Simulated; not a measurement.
# GeH₄O (singlet): one geometry, many settings at distance Ge1–O2 = 2.823 Å

Aim: run GeH₄O (singlet) at one geometry under a spread of methods and options, and see what each costs and gives.

Method: the settings change from run to run; program: unnamed code, Gaussian basis.

22 further runs of the same task are left out: 1 for a known fault of the program, 2 for a mislabelled method, 13 that didn't finish, 6 set aside as unsound or not needed.

### 1 The system

The geometry derives from a PBE0/def2-TZVP stationary point (not a proven minimum). One bond is set to the value named and the two fragments are kept rigid. No spin-orbit coupling is included. The filled d shell of Ge may be among the frozen orbitals whatever the setting's name suggests; the logs give the count.

6 atoms, charge 0, spin multiplicity 1.

Atoms are counted from 1 here; the program's logs count them from 0.

Bond lengths: Ge1–H3 1.541 Å, Ge1–H4 1.531 Å, Ge1–H5 1.541 Å, O2–H6 0.959 Å. Angles: H3–Ge1–H4 111.4°, H3–Ge1–H5 109.7°, H4–Ge1–H5 111.4°.

### 2 MP2 on RHF/cc-pVDZ

Contents of in.yaml:

```yaml
crystal:
  periodic: [false, false, false]
  atoms:
    - {symbol: Ge, position_ang: [0.000000, -0.024199, 0.506061]}
    - {symbol: O, position_ang: [0.000000, 0.161039, -2.310855]}
    - {symbol: H, position_ang: [1.259685, -0.772666, 0.983484]}
    - {symbol: H, position_ang: [0.000000, 1.431160, 0.980935]}
    - {symbol: H, position_ang: [-1.259685, -0.772666, 0.983484]}
    - {symbol: H, position_ang: [0.000000, -0.698076, -2.737562]}
basis:
  gaussian: {orbitals: cc-pVDZ}
magnetization: {spin_polarized: false}
correlation: {method: mp2, electrons: valence}
```

Started as:

```sh
$ dft run in.yaml --threads 1 --pin off --events-out ev --progress --plain --max-ram 2393MiB
```

Standard output:

```text
Functional definition: HF
  name "HF"
  cite "Fock, Z. Phys. 61, 126 (1930) doi:10.1007/BF01340294"
  parent pbe
  exchange = exact_x
  correlation = 0
628 factors; integrals over basis functions are off by at most 1.2e-3 eV
mean field evaluation 1: about -58564.2318 eV, gradient 4.5e1 eV
mean field evaluation 2: about -58564.2462 eV, gradient 4.5e1 eV
mean field evaluation 4: about -58569.2355 eV, gradient 3.4e0 eV
mean field evaluation 8: about -58569.3255 eV, gradient 5.8e-1 eV
mean field evaluation 16: about -58569.3275 eV, gradient 2.5e-6 eV
mean field -58569.32745691 eV, -2152.3830843253 hartree, gradient 2.5e-6 eV, S^2 0.000000; 0 other end points of the search recorded, 0 dependent functions left out; unrestricted orbitals would lower it
unrestricted determinant -58570.70608701 eV, -2152.4337480473 hartree, S^2 0.8586
10 core orbitals not correlated: weight in the atoms' cores, before any rotation towards them, 1.000 or more for the frozen orbitals, at most 0.000 for the correlated occupied ones
reference -58569.32745691 eV, -2152.3830843253 hartree; 12, 12 occupied and 39, 39 virtual orbitals, 628 factors
second order -9.16931987 eV of doubles, -0.00000000 eV of singles
Total energy: -58578.49677678 eV, -2152.7200506155 hartree
```

Run time: 1.4 s. Hardware: 1 thread of Arm Neoverse V1, shared host.

### 3 CASCI(2,4)/STO-3G

in.yaml: that of step 2 with these lines changed.

```diff
@@ -10,4 +10,3 @@
 basis:
-  gaussian: {orbitals: cc-pVDZ}
-magnetization: {spin_polarized: false}
-correlation: {method: mp2, electrons: valence}
+  gaussian: {orbitals: STO-3G}
+correlation: {active_space: {window: {electrons: 2, orbitals: 4}, fixed_orbitals: true}}
```

Same command.

Standard output:

```text
Functional definition: HF
  name "HF"
  cite "Fock, Z. Phys. 61, 126 (1930) doi:10.1007/BF01340294"
  parent pbe
  exchange = exact_x
  correlation = 0
297 factors; integrals over basis functions are off by at most 3.2e-5 eV
mean field evaluation 1: about -57891.3646 eV, gradient 2.9e1 eV
mean field evaluation 2: about -57891.3794 eV, gradient 2.9e1 eV
mean field evaluation 4: about -57897.5853 eV, gradient 1.8e0 eV
mean field evaluation 8: about -57897.6001 eV, gradient 4.6e-2 eV
mean field -57897.60011645 eV, -2127.6975598767 hartree, gradient 1.6e-6 eV, S^2 0.000000; 0 other end points of the search recorded, 0 dependent functions left out
reference -57897.60011645 eV, -2127.6975598767 hartree; 22, 22 occupied and 5, 5 virtual orbitals, 297 factors
state -57900.73757743 eV, -2127.8128594410 hartree
Total energy: -57900.73757743 eV, -2127.8128594410 hartree
```

Run time: 0.15 s. Hardware: 1 thread of Arm Neoverse V1, shared host.

From the report: 10 determinants; active occupations 1.51, 0.49, 0.00, 0.00.

### 4 MP2 on UHF/cc-pVDZ

in.yaml: that of step 3 with these lines changed.

```diff
@@ -10,3 +10,5 @@
 basis:
-  gaussian: {orbitals: STO-3G}
-correlation: {active_space: {window: {electrons: 2, orbitals: 4}, fixed_orbitals: true}}
+  gaussian: {orbitals: cc-pVDZ, point_charges: [{charge: -1.00, position_ang: [4.706, 0.275, -0.698]}]}
+magnetization: {spin_polarized: true, initial_magnetization: 0}
+correlation: {method: mp2, electrons: valence}
+scf: {lower_state_search: light}
```

Launched as before.

Standard output, cut to the lines that bear on the results:

```text
Functional definition: HF
  name "HF"
  cite "Fock, Z. Phys. 61, 126 (1930) doi:10.1007/BF01340294"
  parent pbe
[...]
628 factors; integrals over basis functions are off by at most 1.2e-3 eV
[...]
mean field -58570.71311085 eV, -2152.4340061686 hartree, gradient 7.8e-7 eV, S^2 0.858059; 11 other end points of the search recorded, 0 dependent functions left out
10 core orbitals not correlated: weight in the atoms' cores, before any rotation towards them, 1.000 or more for the frozen orbitals, at most 0.000 for the correlated occupied ones
reference -58570.71311085 eV, -2152.4340061686 hartree; 12, 12 occupied and 39, 39 virtual orbitals, 628 factors
second order -7.32754846 eV of doubles, -0.00000000 eV of singles
Total energy: -58578.04065932 eV, -2152.7032886078 hartree
```

Wall time 3.8 s (1 thread of Arm Neoverse V1, shared host).

From the report: ⟨S²⟩ of the determinant 0.858 (pure singlet: 0.00). The determinant is far from a pure spin state, so its energy mixes those of several spin states (harmless only where they are near-degenerate, as at dissociation).

### 5 CCSD/cc-pVDZ

in.yaml: that of step 4 with these lines changed.

```diff
@@ -10,5 +10,7 @@
 basis:
-  gaussian: {orbitals: cc-pVDZ, point_charges: [{charge: -1.00, position_ang: [4.706, 0.275, -0.698]}]}
-magnetization: {spin_polarized: true, initial_magnetization: 0}
-correlation: {method: mp2, electrons: valence}
-scf: {lower_state_search: light}
+  gaussian: {orbitals: cc-pVDZ}
+magnetization: {spin_polarized: false}
+hamiltonian: {xc: {name: PBE}}
+correlation: {method: ccsd, electrons: outside_noble_gas}
+scf: {lower_state_search: full}
+output: {forces: true}
```

The command is unchanged.

Standard output, cut to the lines that bear on the results:

```text
Functional definition: PBE
  name "PBE"
  cite "Perdew, Burke & Ernzerhof, Phys. Rev. Lett. 77, 3865 (1996) doi:10.1103/PhysRevLett.77.3865"
  parent pbe
[...]
628 factors; integrals over basis functions are off by at most 1.2e-3 eV
[...]
mean field -58615.61928826 eV, -2154.0842777497 hartree, gradient 4.5e-7 eV, S^2 0.000000; 1 other end points of the search recorded, 0 dependent functions left out
15 core orbitals not correlated: weight in the atoms' cores, before any rotation towards them, 0.999 or more for the frozen orbitals, at most 0.000 for the correlated occupied ones
reference -58568.25860290 eV, -2152.3438046649 hartree; 7, 7 occupied and 39, 39 virtual orbitals, 628 factors
second order -9.51491124 eV of doubles, -0.63236419 eV of singles
cycle   1  -9.59173465 eV  change   -2.2e-1 eV  update   1.1e-1
[...]
cycle  15  -10.24636812 eV  change    1.1e-6 eV  update   6.9e-7
WARN: these amplitudes may be one of several solutions (largest doubles amplitude 0.26, level shift 2.35 eV)
[...]
Total energy: -58578.50497102 eV, -2152.7203517480 hartree
Atom 0 at     0.000000    -0.024199     0.506061 Å, force    -0.000000    -0.317594    -2.067176 eV/Å
Atom 1 at     0.000000     0.161039    -2.310855 Å, force     0.000000     1.148044     2.407194 eV/Å
Atom 2 at     1.259685    -0.772666     0.983484 Å, force     0.043168     0.026821    -0.198218 eV/Å
Atom 3 at     0.000000     1.431160     0.980935 Å, force     0.000000     0.157951    -0.215071 eV/Å
Atom 4 at    -1.259685    -0.772666     0.983484 Å, force    -0.043168     0.026821    -0.198218 eV/Å
Atom 5 at     0.000000    -0.698076    -2.737562 Å, force     0.000000    -1.042043     0.271488 eV/Å
Dipole moment:    -0.000000    -0.274364     0.409040 e Å
```

Run time: 5.5 s. Hardware: 1 thread of Arm Neoverse V1, shared host.

From the report: correlation -10.2464 eV; T1 0.022; largest double amplitude 0.26. The orbitals are Kohn-Sham ones, so correlation energy and T1 don't compare with those on Hartree-Fock orbitals. The report flags that the cluster equations may have other roots.

### 6 HF/cc-pVDZ

in.yaml: that of step 5 with these lines changed.

```diff
@@ -10,7 +10,5 @@
 basis:
-  gaussian: {orbitals: cc-pVDZ}
-magnetization: {spin_polarized: false}
-hamiltonian: {xc: {name: PBE}}
-correlation: {method: ccsd, electrons: outside_noble_gas}
-scf: {lower_state_search: full}
-output: {forces: true}
+  gaussian: {orbitals: cc-pVDZ, fitting: {mean_field: def2-universal-jkfit}}
+magnetization: {spin_polarized: true, initial_magnetization: 0}
+hamiltonian: {xc: hf}
+output: {orbitals: {seedname: orbitals}}
```

The command is unchanged.

Standard output:

```text
Functional definition: HF
  name "HF"
  cite "Fock, Z. Phys. 61, 126 (1930) doi:10.1007/BF01340294"
  parent pbe
  exchange = exact_x
  correlation = 0
415 factors; integrals over basis functions are off by at most 3.7e-1 eV
mean field evaluation 1: about -58564.2530 eV, gradient 3.2e1 eV
mean field evaluation 2: about -58563.3164 eV, gradient 3.8e1 eV
mean field evaluation 4: about -58569.3117 eV, gradient 1.2e0 eV
mean field evaluation 8: about -58569.3259 eV, gradient 5.5e-6 eV
mean field evaluation 16: about -58570.1488 eV, gradient 9.0e0 eV
mean field evaluation 32: about -58570.1046 eV, gradient 3.9e0 eV
mean field evaluation 64: about -58566.1624 eV, gradient 2.0e0 eV
mean field -58570.70438446 eV, -2152.4336854794 hartree, gradient 1.7e-5 eV, S^2 0.858595; 6 other end points of the search recorded, 0 dependent functions left out
reference -58570.70438446 eV, -2152.4336854794 hartree; 22, 22 occupied and 39, 39 virtual orbitals, 415 factors
Total energy: -58570.70438446 eV, -2152.4336854794 hartree
```

Run time: 2.8 s. Hardware: 1 thread of Arm Neoverse V1, shared host.

From the report: ⟨S²⟩ of the determinant 0.859 (pure singlet: 0.00). The determinant is far from a pure spin state, so its energy mixes those of several spin states (harmless only where they are near-degenerate, as at dissociation).

### 7 BCCD on UHF/6-31G

in.yaml: that of step 6 with these lines changed.

```diff
@@ -10,5 +10,6 @@
 basis:
-  gaussian: {orbitals: cc-pVDZ, fitting: {mean_field: def2-universal-jkfit}}
+  gaussian: {orbitals: 6-31G}
 magnetization: {spin_polarized: true, initial_magnetization: 0}
-hamiltonian: {xc: hf}
-output: {orbitals: {seedname: orbitals}}
+correlation: {method: bccd, electrons: outside_noble_gas}
+accuracy: high
+output: {forces: true}
```

The command is unchanged.

Standard output, cut to the lines that bear on the results:

```text
Functional definition: HF
  name "HF"
  cite "Fock, Z. Phys. 61, 126 (1930) doi:10.1007/BF01340294"
  parent pbe
[...]
841 factors; integrals over basis functions are off by at most 6.3e-9 eV
[...]
mean field -58561.08197746 eV, -2152.0800685445 hartree, gradient 2.3e-8 eV, S^2 0.854278; 13 other end points of the search recorded, 0 dependent functions left out
determinant -58561.08197746 eV, -2152.0800685445 hartree, with singles and doubles -58566.10135563 eV, -2152.2645272901 hartree
determinant -58560.58873668 eV, -2152.0619422802 hartree, with singles and doubles -58565.17126231 eV, -2152.2303469910 hartree
15 core orbitals not correlated: weight in the atoms' cores, before any rotation towards them, 0.998 or more for the frozen orbitals, at most 0.001 for the correlated occupied ones
reference -58561.08197746 eV, -2152.0800685445 hartree; 7, 7 occupied and 24, 24 virtual orbitals, 841 factors
second order -3.97924952 eV of doubles, -0.00000000 eV of singles
cycle   1  -5.05906654 eV  change   -4.0e-2 eV  update   5.9e-2
[...]
cycle  47  -5.13878686 eV  change   1.9e-10 eV  update  2.3e-10
[...]
Total energy: -58566.22076431 eV, -2152.2689154783 hartree
Atom 0 at     0.000000    -0.024199     0.506061 Å, force     0.000000    -0.237266    -2.061145 eV/Å
Atom 1 at     0.000000     0.161039    -2.310855 Å, force    -0.000000     1.766963     2.616318 eV/Å
Atom 2 at     1.259685    -0.772666     0.983484 Å, force     0.279255    -0.123392    -0.124342 eV/Å
Atom 3 at     0.000000     1.431160     0.980935 Å, force     0.000000     0.403331    -0.146270 eV/Å
Atom 4 at    -1.259685    -0.772666     0.983484 Å, force    -0.279255    -0.123392    -0.124342 eV/Å
Atom 5 at     0.000000    -0.698076    -2.737562 Å, force     0.000000    -1.686244    -0.160220 eV/Å
Dipole moment:    -0.000000    -0.349118     0.398148 e Å
```

Run time: 17 s. Hardware: 1 thread of Arm Neoverse V1, shared host.

From the report: ⟨S²⟩ of the determinant 0.854 (pure singlet: 0.00); correlation -5.1388 eV; largest double amplitude 0.28. The determinant is far from a pure spin state, so its energy mixes those of several spin states (harmless only where they are near-degenerate, as at dissociation).

### 8 MP2 on UHF/def2-SVP

in.yaml: that of step 7 with these lines changed.

```diff
@@ -10,6 +10,6 @@
 basis:
-  gaussian: {orbitals: 6-31G}
+  gaussian: {orbitals: def2-SVP}
 magnetization: {spin_polarized: true, initial_magnetization: 0}
-correlation: {method: bccd, electrons: outside_noble_gas}
-accuracy: high
-output: {forces: true}
+hamiltonian: {pseudopotentials: {relativity: none}}
+correlation: {method: mp2, electrons: outside_noble_gas}
+scf: {lower_state_search: light}
```

Launched as before.

Standard output, cut to the lines that bear on the results:

```text
Functional definition: HF
  name "HF"
  cite "Fock, Z. Phys. 61, 126 (1930) doi:10.1007/BF01340294"
  parent pbe
[...]
647 factors; integrals over basis functions are off by at most 1.4e-3 eV
[...]
mean field -58562.55868238 eV, -2152.1343364495 hartree, gradient 2.8e-6 eV, S^2 0.854294; 13 other end points of the search recorded, 0 dependent functions left out
15 core orbitals not correlated: weight in the atoms' cores, before any rotation towards them, 1.000 or more for the frozen orbitals, at most 0.000 for the correlated occupied ones
reference -58562.55868238 eV, -2152.1343364495 hartree; 7, 7 occupied and 44, 44 virtual orbitals, 647 factors
second order -6.80937281 eV of doubles, -0.00000000 eV of singles
Total energy: -58569.36805519 eV, -2152.3845762848 hartree
```

Run time: 6.5 s. Hardware: 1 thread of Arm Neoverse V1, shared host.

From the report: ⟨S²⟩ of the determinant 0.854 (pure singlet: 0.00). The determinant is far from a pure spin state, so its energy mixes those of several spin states (harmless only where they are near-degenerate, as at dissociation).

### 9 MP2 on UHF/cc-pVDZ

in.yaml: that of step 8 with these lines changed.

```diff
@@ -10,6 +10,5 @@
 basis:
-  gaussian: {orbitals: def2-SVP}
+  gaussian: {orbitals: cc-pVDZ}
 magnetization: {spin_polarized: true, initial_magnetization: 0}
-hamiltonian: {pseudopotentials: {relativity: none}}
 correlation: {method: mp2, electrons: outside_noble_gas}
-scf: {lower_state_search: light}
+output: {forces: true}
```

Launched as before.

Standard output, cut to the lines that bear on the results:

```text
Functional definition: HF
  name "HF"
  cite "Fock, Z. Phys. 61, 126 (1930) doi:10.1007/BF01340294"
  parent pbe
[...]
628 factors; integrals over basis functions are off by at most 1.2e-3 eV
[...]
mean field -58570.70608702 eV, -2152.4337480473 hartree, gradient 1.0e-6 eV, S^2 0.858604; 13 other end points of the search recorded, 0 dependent functions left out
15 core orbitals not correlated: weight in the atoms' cores, before any rotation towards them, 0.999 or more for the frozen orbitals, at most 0.000 for the correlated occupied ones
reference -58570.70608702 eV, -2152.4337480473 hartree; 7, 7 occupied and 39, 39 virtual orbitals, 628 factors
second order -6.79793037 eV of doubles, -0.00000000 eV of singles
[...]
Total energy: -58577.50401739 eV, -2152.6835673807 hartree
Atom 0 at     0.000000    -0.024199     0.506061 Å, force    -0.000000    -0.323414    -0.992947 eV/Å
Atom 1 at     0.000000     0.161039    -2.310855 Å, force     0.000000     1.083265     1.271193 eV/Å
Atom 2 at     1.259685    -0.772666     0.983484 Å, force    -0.002909     0.056424    -0.093550 eV/Å
Atom 3 at     0.000000     1.431160     0.980935 Å, force     0.000000     0.090011    -0.126389 eV/Å
Atom 4 at    -1.259685    -0.772666     0.983484 Å, force     0.002909     0.056424    -0.093550 eV/Å
Atom 5 at     0.000000    -0.698076    -2.737562 Å, force    -0.000000    -0.962709     0.035244 eV/Å
Dipole moment:    -0.000000    -0.267675     0.089118 e Å
```

It took 8 s on 1 thread of Arm Neoverse V1, shared host.

From the report: ⟨S²⟩ of the determinant 0.859 (pure singlet: 0.00). The determinant is far from a pure spin state, so its energy mixes those of several spin states (harmless only where they are near-degenerate, as at dissociation).

### 10 CASSCF(4,2)/STO-3G

in.yaml: that of step 9 with these lines changed.

```diff
@@ -10,5 +10,3 @@
 basis:
-  gaussian: {orbitals: cc-pVDZ}
-magnetization: {spin_polarized: true, initial_magnetization: 0}
-correlation: {method: mp2, electrons: outside_noble_gas}
-output: {forces: true}
+  gaussian: {orbitals: STO-3G}
+correlation: {active_space: {window: {electrons: 4, orbitals: 2}}}
```

Launched as before.

Standard output:

```text
Functional definition: HF
  name "HF"
  cite "Fock, Z. Phys. 61, 126 (1930) doi:10.1007/BF01340294"
  parent pbe
  exchange = exact_x
  correlation = 0
297 factors; integrals over basis functions are off by at most 3.2e-5 eV
mean field evaluation 1: about -57891.3646 eV, gradient 2.9e1 eV
mean field evaluation 2: about -57891.3794 eV, gradient 2.9e1 eV
mean field evaluation 4: about -57897.5853 eV, gradient 1.8e0 eV
mean field evaluation 8: about -57897.6001 eV, gradient 4.6e-2 eV
mean field -57897.60011645 eV, -2127.6975598767 hartree, gradient 1.7e-6 eV, S^2 0.000000; 0 other end points of the search recorded, 0 dependent functions left out
reference -57897.60011645 eV, -2127.6975598767 hartree; 22, 22 occupied and 5, 5 virtual orbitals, 297 factors
state -57897.60011645 eV, -2127.6975598767 hartree
Total energy: -57897.60011645 eV, -2127.6975598767 hartree
```

Run time: 0.24 s. Hardware: 1 thread of Arm Neoverse V1, shared host.

From the report: 1 determinant; active occupations 2.00, 2.00. With so small a space the active step adds no correlation: the energy is the mean field's.

### 11 The runs in one table

 † marks a result that the program doubts.

```csv
level,correlated,functions,energy (eV),time
MP2 on RHF/cc-pVDZ,valence,61,-58578.4968,1.4 s
"CASCI(2,4)/STO-3G",,27,-57900.7376,0.15 s
MP2 on UHF/cc-pVDZ (beside a point charge),valence,61,-58578.0407,3.8 s
CCSD/cc-pVDZ (on PBE orbitals) †,outside noble gas,61,-58578.5050,5.5 s
HF/cc-pVDZ,,61,-58570.7044,2.8 s
BCCD on UHF/6-31G,outside noble gas,46,-58566.2208,17 s
MP2 on UHF/def2-SVP,outside noble gas,66,-58569.3681,6.5 s
MP2 on UHF/cc-pVDZ,outside noble gas,61,-58577.5040,8 s
"CASSCF(4,2)/STO-3G",,27,-57897.6001,0.24 s
```

### 12 Results

| quantity | value |
| --- | --- |
| runs | 9 |
| quickest | CASCI(2,4)/STO-3G, 0.15 s |
| slowest | BCCD on UHF/6-31G, 17 s |

What this shows: Total energies in different bases, with other cores or another treatment of relativity can't be set against each other. BCCD on UHF/6-31G took 110 times as long as CASCI(2,4)/STO-3G; the jobs differ in more than the method.
